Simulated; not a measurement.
Nudged elastic band run: Si$_{8}$AuO$_{16}$

The input (input.yaml):

```yaml
crystal:
  lattice:
    - [-4.1865, -4.1865, 0.0]
    - [4.1865, -4.1865, 0.0]
    - [0.0, 0.0, 5.3368]
  atoms:
    - { symbol: Si, position: [0.46603199, 0.49518111, -0.00399708] }
    - { symbol: Si, position: [-0.00464856, 0.53399966, 0.25431751] }
    - { symbol: O, position: [0.18071673, 0.5073394, 0.00019805] }
    - { symbol: O, position: [0.07052389, 0.19139581, 0.27967095] }
    - { symbol: O, position: [0.8087178, 0.57028999, -0.02928217] }
    - { symbol: O, position: [0.00747184, 0.81935301, 0.25011502] }
    - { symbol: Si, position: [0.481521, 0.49563089, 0.50678506] }
    - { symbol: Si, position: [-0.00421281, 0.51854205, 0.74352924] }
    - { symbol: O, position: [0.18020223, 0.52666921, 0.50161091] }
    - { symbol: O, position: [0.02053294, 0.20528618, 0.74144223] }
    - { symbol: O, position: [0.79479289, 0.52033915, 0.50885761] }
    - { symbol: O, position: [0.0267865, 0.81987619, 0.74871321] }
    - { symbol: Si, position: [0.03418608, 0.00472714, -0.00400042] }
    - { symbol: Si, position: [0.50487798, -0.03415319, 0.25430527] }
    - { symbol: O, position: [0.69147789, -0.07051493, -0.02933677] }
    - { symbol: O, position: [0.49274739, 0.68055466, 0.25011639] }
    - { symbol: O, position: [0.31949362, -0.00741117, 0.00020402] }
    - { symbol: O, position: [0.42972111, 0.30860615, 0.27959235] }
    - { symbol: Si, position: [0.01869829, 0.00428713, 0.50678508] }
    - { symbol: Si, position: [0.50442508, -0.01863987, 0.74352852] }
    - { symbol: O, position: [0.70542861, -0.02046171, 0.5088824] }
    - { symbol: O, position: [0.47342344, 0.68002344, 0.74870576] }
    - { symbol: O, position: [0.3200265, -0.02672842, 0.50159549] }
    - { symbol: O, position: [0.47970453, 0.29462577, 0.74144256] }
    - { symbol: Au, position: [0.75009123, 0.24986745, 0.12515731] }
magnetization:
  spin_polarized: true
basis:
  ecutwfc: 420.0
kpoints:
  mp_grid: { grid: [2, 2, 2] }
hamiltonian:
  xc: pbe
  pseudopotentials: { kind: paw, paw: { folder: soft_1 } }
scf:
  occupations: { method: fermi_dirac, width: 0.05 }
  lower_state_search: "off"
neb:
  images: 5
  f_tol: 0.05
  initial_path: linear
  max_iterations: 42
  optimiser: fire
  spring: 2.0
  final_atoms:
    - { symbol: Si, position: [0.48141527, 0.49552895, -0.00740541] }
    - { symbol: Si, position: [-0.00444928, 0.53388873, 0.24500978] }
    - { symbol: O, position: [0.1802333, 0.52662039, -0.00229687] }
    - { symbol: O, position: [0.07065276, 0.19135919, 0.21979763] }
    - { symbol: O, position: [0.79475694, 0.52042906, -0.0094886] }
    - { symbol: O, position: [0.00745083, 0.81924299, 0.24920543] }
    - { symbol: Si, position: [0.46618884, 0.49539011, 0.50341293] }
    - { symbol: Si, position: [-0.00429319, 0.51867682, 0.75583886] }
    - { symbol: O, position: [0.18079481, 0.50738054, 0.49918409] }
    - { symbol: O, position: [0.02056947, 0.20529687, 0.75790484] }
    - { symbol: O, position: [0.80858769, 0.57040646, 0.52875541] }
    - { symbol: O, position: [0.02676101, 0.81985315, 0.75071926] }
    - { symbol: Si, position: [0.0188117, 0.00436102, -0.00740603] }
    - { symbol: Si, position: [0.50461894, -0.03396149, 0.24498927] }
    - { symbol: O, position: [0.70541941, -0.02049069, -0.00947765] }
    - { symbol: O, position: [0.49266606, 0.68062822, 0.24921908] }
    - { symbol: O, position: [0.31997446, -0.02674178, -0.00233405] }
    - { symbol: O, position: [0.42975593, 0.30843643, 0.21979851] }
    - { symbol: Si, position: [0.03411267, 0.0044707, 0.5033549] }
    - { symbol: Si, position: [0.50448885, -0.01881845, 0.75581506] }
    - { symbol: O, position: [0.69148709, -0.07044474, 0.52854195] }
    - { symbol: O, position: [0.47340759, 0.68005714, 0.75073655] }
    - { symbol: O, position: [0.31941706, -0.00749153, 0.49919892] }
    - { symbol: O, position: [0.47969053, 0.29458619, 0.75786147] }
    - { symbol: Au, position: [0.75024169, 0.24995959, 0.37422533] }
  order_check: true
```

Command:

```bash
$ dft run input.yaml --threads 2 --pin off --max-ram 5120MiB --backend cpu --events-out ev --progress --plain --runs-dir out
```

Output, in part (warnings, iteration lines):

```
NEB end point (image 0): max|allowed force component| = 1.016e-2 eV/Å (the criterion of neb.relax_end_points is 1.000e-2)
NEB end point (image 6): max|allowed force component| = 1.383e-2 eV/Å (the criterion of neb.relax_end_points is 1.000e-2)
NEB iter   1: max|band force component| = 2.753e0 eV/Å  barrier→ = 1.7965 eV  barrier← = 1.7965 eV  Δτ_max = 0.0434 Å  (91 SCF iters)
NEB iter   2: max|band force component| = 1.450e0 eV/Å  barrier→ = 1.3157 eV  barrier← = 1.3157 eV  Δτ_max = 0.0640 Å  (44 SCF iters)
NEB iter   3: max|band force component| = 1.030e0 eV/Å  barrier→ = 1.1354 eV  barrier← = 1.1354 eV  Δτ_max = 0.0045 Å  (46 SCF iters)
NEB iter   4: max|band force component| = 8.536e-1 eV/Å  barrier→ = 1.0933 eV  barrier← = 1.0932 eV  Δτ_max = 0.0080 Å  (32 SCF iters)
NEB iter   5: max|band force component| = 5.680e-1 eV/Å  barrier→ = 1.0381 eV  barrier← = 1.0381 eV  Δτ_max = 0.0097 Å  (36 SCF iters)
NEB iter   6: max|band force component| = 3.100e-1 eV/Å  barrier→ = 1.0019 eV  barrier← = 1.0019 eV  CI = image 3  Δτ_max = 0.0098 Å  (37 SCF iters)
NEB iter   7: max|band force component| = 4.674e-1 eV/Å  barrier→ = 0.9882 eV  barrier← = 0.9882 eV  CI = image 3  Δτ_max = 0.0023 Å  (37 SCF iters)
NEB iter   8: max|band force component| = 3.804e-1 eV/Å  barrier→ = 0.9756 eV  barrier← = 0.9756 eV  CI = image 3  Δτ_max = 0.0041 Å  (30 SCF iters)
[... lines left out ...]
```

The forces met the threshold. The profile has 2 maxima (images 2, 4) with wells between them (image 3): this band takes more than one step, which may be the mechanism or a detour left from its start path. By the program's own check the climbing image is of a kind that is not told: the force calls were inconclusive, a negative curvature could not be distinguished from the path's own, the only one lies far off the path, or fixed occupations may fill a level only in part (lowest curvatures found: -2.12 and 1.78 eV/Å²). Limits of this set-up: coarse k mesh, a small cell, in which the defect meets its images.

Final band (atoms are numbered from 1 in the order of the input):

```tsv
image	path coordinate (Å)	energy (eV)	Si1–Au25 (Å)	O5–Au25 (Å)	Si13–Au25 (Å)
0	0.00	0.00	2.33	2.10	2.33
1	0.33	0.20	2.38	2.11	2.38
2	0.66	0.81	2.49	2.20	2.49
3	0.99	0.74	2.61	2.32	2.61
4	1.35	0.81	2.74	2.43	2.74
5	1.69	0.26	2.89	2.57	2.89
6	2.05	0.00	2.97	2.61	2.96
```

Time of the run: 17 min on 2 threads of Arm Neoverse V1 (shared host), peak memory 1.5 GiB.
